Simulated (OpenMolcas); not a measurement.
# Rh³⁺ among point charges: CASSCF and CASPT2 levels and susceptibility, part 2 of 2

Aim: the splitting of the states of Rh³⁺ in the field of 5 point charges, its lowest levels with spin-orbit coupling and its magnetic susceptibility.

OpenMolcas 26.06; ANO-RCC-VDZP, DKH2, active space 6 electrons in 5 orbitals (4d), orbitals: per spin and parity. Surroundings: 5 point charges of -2 e arranged as a trigonal bipyramid (D3h), 2.1 Å from the ion.

## 7. CASPT2: IPEA 0.25, imaginary shift 0.1 (closed shells correlated: 4s 4p)

Contents of a.inp:

```
>>> COPY JOB001 $Project.JobIph
&CASPT2
Multistate=5 1 2 3 4 5
NoMult
Frozen=14
IPEA=0.25
Imaginary=0.1
MaxIter=60
WThr=0.0 0.3 0.05
PrWF=0.5
NoMix
>>> COPY JOB002 $Project.JobIph
&CASPT2
Multistate=45 1 2 3 4 5 6 7 8 9 10 11 12 13 14 15 16 17 18 19 20 21 22
23 24 25 26 27 28 29 30 31 32 33 34 35 36 37 38 39 40 41 42 43 44 45
NoMult
Frozen=14
IPEA=0.25
Imaginary=0.1
MaxIter=60
WThr=0.0 0.3 0.05
PrWF=0.5
NoMix
>>> COPY JOB003 $Project.JobIph
&CASPT2
Multistate=50 1 2 3 4 5 6 7 8 9 10 11 12 13 14 15 16 17 18 19 20 21 22
23 24 25 26 27 28 29 30 31 32 33 34 35 36 37 38 39 40 41 42 43 44 45 46
47 48 49 50
NoMult
Frozen=14
IPEA=0.25
Imaginary=0.1
MaxIter=60
WThr=0.0 0.3 0.05
PrWF=0.5
NoMix
```

Started as:

```
> OMP_NUM_THREADS=1 MOLCAS_MEM=1689 MOLCAS_PROJECT=a pymolcas a.inp > a.log
```

What it wrote:

```text
Orbital specifications:
      -----------------------

      Symmetry species                           1
                                                 a
      Frozen orbitals                           14
      Inactive orbitals                          4
      Active orbitals                            5
      Secondary orbitals                        20
      Deleted orbitals                           0
      Number of basis functions                 43
Type of calculation                        SS-CASPT2
      Fock operator                              state-specific
      IPEA shift                                 0.25
      Real shift                                 0.00
      Imaginary shift                            0.10
      The input orbitals will be transformed to quasi-canonical
Reference energy:       -4786.1080028634
      E2 (Non-variational):      -0.2795648318
      Shift correction:          -0.0001464571
      E2 (Variational):          -0.2797112890
      Total energy:           -4786.3877141524
      Residual norm:              0.0000000894
      Reference weight:           0.94405
      Contributions to the CASPT2 correlation energy
      Active & Virtual Only:         -0.0896113440
      One Inactive Excited:          -0.1300122256
      Two Inactive Excited:          -0.0599412622
Reference energy:       -4786.1080028589
      E2 (Non-variational):      -0.2789153918
      Shift correction:          -0.0001449519
      E2 (Variational):          -0.2790603438
      Total energy:           -4786.3870632027
      Residual norm:              0.0000000845
      Reference weight:           0.94433
      Contributions to the CASPT2 correlation energy
      Active & Virtual Only:         -0.0894916404
      One Inactive Excited:          -0.1296223336
      Two Inactive Excited:          -0.0598014179
::    CASPT2 Root  1     Total energy:  -4786.38771415
::    CASPT2 Root  2     Total energy:  -4786.38706320
::    CASPT2 Root  3     Total energy:  -4786.38453393
::    CASPT2 Root  4     Total energy:  -4786.38453387
::    CASPT2 Root  5     Total energy:  -4786.34722786
Orbital specifications:
      -----------------------

      Symmetry species                           1
                                                 a
      Frozen orbitals                           14
      Inactive orbitals                          4
      Active orbitals                            5
      Secondary orbitals                        20
      Deleted orbitals                           0
      Number of basis functions                 43
Type of calculation                        SS-CASPT2
      Fock operator                              state-specific
      IPEA shift                                 0.25
      Real shift                                 0.00
      Imaginary shift                            0.10
      The input orbitals will be transformed to quasi-canonical
Reference energy:       -4786.0425414444
      E2 (Non-variational):      -0.2826599461
      Shift correction:          -0.0001357838
      E2 (Variational):          -0.2827957299
      Total energy:           -4786.3253371743
      Residual norm:              0.0000000490
      Reference weight:           0.94465
      Contributions to the CASPT2 correlation energy
      Active & Virtual Only:         -0.0899207275
      One Inactive Excited:          -0.1319946918
      Two Inactive Excited:          -0.0607445268
Reference energy:       -4786.0348654666
      E2 (Non-variational):      -0.2860003694
      Shift correction:          -0.0001453082
      E2 (Variational):          -0.2861456776
      Total energy:           -4786.3210111442
      Residual norm:              0.0000001026
      Reference weight:           0.94306
      Contributions to the CASPT2 correlation energy
      Active & Virtual Only:         -0.0917348886
      One Inactive Excited:          -0.1329975308
      Two Inactive Excited:          -0.0612679500
::    CASPT2 Root  1     Total energy:  -4786.32533717
::    CASPT2 Root  2     Total energy:  -4786.32101114
::    CASPT2 Root  3     Total energy:  -4786.32083956
::    CASPT2 Root  4     Total energy:  -4786.31718559
::    CASPT2 Root  5     Total energy:  -4786.31718272
::    CASPT2 Root  6     Total energy:  -4786.30362132
::    CASPT2 Root  7     Total energy:  -4786.30362170
::    CASPT2 Root  8     Total energy:  -4786.30230621
::    CASPT2 Root  9     Total energy:  -4786.30226702
::    CASPT2 Root 10     Total energy:  -4786.29817298
::    CASPT2 Root 11     Total energy:  -4786.29817064
::    CASPT2 Root 12     Total energy:  -4786.30123295
::    CASPT2 Root 13     Total energy:  -4786.30021833
::    CASPT2 Root 14     Total energy:  -4786.30021878
::    CASPT2 Root 15     Total energy:  -4786.29288942
::    CASPT2 Root 16     Total energy:  -4786.29289936
::    CASPT2 Root 17     Total energy:  -4786.28710487
::    CASPT2 Root 18     Total energy:  -4786.28691185
::    CASPT2 Root 19     Total energy:  -4786.28647902
::    CASPT2 Root 20     Total energy:  -4786.28645164
::    CASPT2 Root 21     Total energy:  -4786.28551358
::    CASPT2 Root 22     Total energy:  -4786.28545398
::    CASPT2 Root 23     Total energy:  -4786.28638260
::    CASPT2 Root 24     Total energy:  -4786.27973898
::    CASPT2 Root 25     Total energy:  -4786.26499143
::    CASPT2 Root 26     Total energy:  -4786.26475803
::    CASPT2 Root 27     Total energy:  -4786.27050476
::    CASPT2 Root 28     Total energy:  -4786.27050139
::    CASPT2 Root 29     Total energy:  -4786.25861053
::    CASPT2 Root 30     Total energy:  -4786.25855749
Orbital specifications:
      -----------------------

      Symmetry species                           1
                                                 a
      Frozen orbitals                           14
      Inactive orbitals                          4
      Active orbitals                            5
      Secondary orbitals                        20
      Deleted orbitals                           0
      Number of basis functions                 43
Type of calculation                        SS-CASPT2
      Fock operator                              state-specific
      IPEA shift                                 0.25
      Real shift                                 0.00
      Imaginary shift                            0.10
      The input orbitals will be transformed to quasi-canonical
Reference energy:       -4786.0012548581
      E2 (Non-variational):      -0.2838976181
      Shift correction:          -0.0001391508
      E2 (Variational):          -0.2840367689
      Total energy:           -4786.2852916270
      Residual norm:              0.0000008684
      Reference weight:           0.94414
      Contributions to the CASPT2 correlation energy
      Active & Virtual Only:         -0.0884357096
      One Inactive Excited:          -0.1368107897
      Two Inactive Excited:          -0.0586511188
Reference energy:       -4786.0012548581
      E2 (Non-variational):      -0.2840409967
      Shift correction:          -0.0001394275
      E2 (Variational):          -0.2841804242
      Total energy:           -4786.2854352823
      Residual norm:              0.0000008742
      Reference weight:           0.94408
      Contributions to the CASPT2 correlation energy
      Active & Virtual Only:         -0.0884506066
      One Inactive Excited:          -0.1369434693
      Two Inactive Excited:          -0.0586469208
::    CASPT2 Root  1     Total energy:  -4786.28529163
::    CASPT2 Root  2     Total energy:  -4786.28543528
::    CASPT2 Root  3     Total energy:  -4786.28463487
::    CASPT2 Root  4     Total energy:  -4786.27845402
::    CASPT2 Root  5     Total energy:  -4786.27835058
::    CASPT2 Root  6     Total energy:  -4786.27430070
::    CASPT2 Root  7     Total energy:  -4786.27414564
::    CASPT2 Root  8     Total energy:  -4786.26307458
::    CASPT2 Root  9     Total energy:  -4786.26313689
::    CASPT2 Root 10     Total energy:  -4786.26255626
::    CASPT2 Root 11     Total energy:  -4786.26255524
::    CASPT2 Root 12     Total energy:  -4786.25458461
::    CASPT2 Root 13     Total energy:  -4786.25459042
::    CASPT2 Root 14     Total energy:  -4786.25171787
::    CASPT2 Root 15     Total energy:  -4786.24837638
::    CASPT2 Root 16     Total energy:  -4786.24829968
::    CASPT2 Root 17     Total energy:  -4786.24416691
::    CASPT2 Root 18     Total energy:  -4786.24416683
::    CASPT2 Root 19     Total energy:  -4786.23779076
::    CASPT2 Root 20     Total energy:  -4786.23749607
::    CASPT2 Root 21     Total energy:  -4786.24839502
::    CASPT2 Root 22     Total energy:  -4786.24839544
::    CASPT2 Root 23     Total energy:  -4786.22811964
::    CASPT2 Root 24     Total energy:  -4786.22825099
::    CASPT2 Root 25     Total energy:  -4786.22289619
::    CASPT2 Root 26     Total energy:  -4786.23370109
::    CASPT2 Root 27     Total energy:  -4786.23380076
::    CASPT2 Root 28     Total energy:  -4786.21642526
::    CASPT2 Root 29     Total energy:  -4786.21245138
::    CASPT2 Root 30     Total energy:  -4786.20486744
```

Time for this run: 11 s (1 thread of Intel Xeon Platinum 8375C at 2.90GHz (Ice Lake), shared host).

SS-CASPT2: lowest energy less the reference's lowest, -0.2794 hartree; reference weights 0.933 to 0.945.

States without spin-orbit coupling:

| state | degeneracy | E (cm-1) | free-ion L (%) |
| --- | --- | --- | --- |
| 5E | 2 | 0 | D (100) |
| 5E | 2 | 627 | D (100) |
| 5A1 | 1 | 8814 | D (100) |
| 3A2 | 1 | 13619 | H (61) |
| 3A2 | 1 | 14568 | F (42) |
| 3A1 | 1 | 14606 | F (41) |
| 3E | 2 | 15408 | H (79) |
| 3E | 2 | 18385 | H (100) |
| 3E | 2 | 18678 | H (86) |
| 3A2 | 1 | 18909 | F (40) |
| 3E | 2 | 19132 | P (51) |
| 3E | 2 | 19581 | H (68) |
| 3E | 2 | 20739 | F (69) |
| 3A1 | 1 | 22010 | G (72) |
| 3A2 | 1 | 22052 | G (73) |
| 3E | 2 | 22150 | G (77) |
| 3A2 | 1 | 22168 | P (57) |
| 3E | 2 | 22366 | F (56) |
| 1E | 2 | 22392 | I (62) |
| 1A1 | 1 | 22552 | G (62) |
| 3A1 | 1 | 23626 | G (77) |
| 1E | 2 | 23920 | G (46) |
| 1A2 | 1 | 24820 | I (93) |
| 1A1 | 1 | 24854 | I (93) |

With spin-orbit coupling:

| E (cm-1) | Degeneracy | Label | 2S+1 | g |
| --- | --- | --- | --- | --- |
| 0 | 2 | E | 5 | 0.00 0.00 11.93 |
| 300 | 1 | A1 | 5 |  |
| 300 | 1 | A2 | 5 |  |
| 720 | 2 | E | 5 | 0.00 0.00 4.93 |
| 1230 | 2 | E | 5 | 0.00 0.00 1.27 |
| 1660 | 1 | A1 | 5 |  |
| 2030 | 1 | A1 | 5 |  |
| 2030 | 1 | A2 | 5 |  |
| 2090 | 1 | A2 | 5 |  |
| 2500 | 2 | E | 5 | 0.00 0.00 5.06 |
| 2670 | 2 | E | 5 | 0.00 0.00 4.93 |
| 2960 | 2 | E | 5 | 0.00 0.00 1.76 |
| 3190 | 1 | A1 | 5 |  |
| 3330 | 1 | A2 | 5 |  |
| 10360 | 2 | E | 5 | 0.00 0.00 7.92 |
| 10430 | 2 | E | 5 | 0.00 0.00 3.97 |
| 10440 | 1 | A1 | 5 |  |
| 14170 | 1 | A1 | 3 |  |
| 14280 | 2 | E | 3 | 0.00 0.00 9.83 |
| 14700 | 2 | E | 3 | 0.00 0.00 3.45 |
| 16220 | 1 | A1 | 3 |  |
| 16250 | 1 | A2 | 3 |  |
| 16300 | 2 | E | 3 | 0.00 0.00 5.93 |
| 17050 | 2 | E | 3 | 0.00 0.00 2.50 |

Powder χT (cm³ K/mol): 4.46 at 2 K, 4.48 at 5 K, 4.51 at 10 K, 4.56 at 20 K, 4.74 at 50 K, 4.99 at 100 K, 5.15 at 150 K, 5.24 at 200 K, 5.31 at 250 K, 5.34 at 300 K.

## 8. The methods side by side

A. CASSCF
B. SS-CASPT2, IPEA 0.25, imaginary shift 0.1 (closed shells correlated: 4s 4p)

| method | ground state | first state of that spin (cm-1) | first gap with spin-orbit (cm-1) | χT at 300 K |
| --- | --- | --- | --- | --- |
| A | 5E | 5E 534.7 | 268.2 | 5.36 |
| B | 5E | 5E 626.6 | 298.7 | 5.34 |

## 9. What came out

This closing draws on all 2 parts.

| quantity | value |
| --- | --- |
| method | SS-CASPT2, IPEA 0.25, imaginary shift 0.1 (closed shells correlated: 4s 4p) |
| spin-free ground state | 5E, 2-fold in its orbital part |
| first state of the same spin within the active space | 5E at 627 cm⁻¹ |
| lowest level | 2-fold E, g = 0.00, 0.00, 11.93 |
| next level | 298.7 cm⁻¹ |
| χT at 300 K | 5.34 cm³ K/mol |
| effective moment at 300 K | 6.54 μB |

Cost by method:

| method | time of its own steps | time with the reference |
| --- | --- | --- |
| A. CASSCF | 33 s | 33 s |
| B. SS-CASPT2, IPEA 0.25, imaginary shift 0.1, +4s 4p | 11 s | 44 s |

Times are of one thread on a shared host.

What this shows: The spin-free ground state (5E) comes to 100 % from free-ion D terms and keeps the highest spin of the shell. χT at 300 K is 5.34, against 3.01 cm³ K/mol for the spin alone, so orbital moment adds to it. An active space of the d shell alone favours high spin; real ions in strong fields can be low spin. CASPT2 does not keep the components of a term degenerate, and the means are used. The field of point charges can differ much from that of real complexes. With metal d orbitals alone active, the gaps between spin states are rough; where two lie within a few thousand cm-1, their order is open. Point charges carry no covalency, so the field is a model and not that of real ligands.
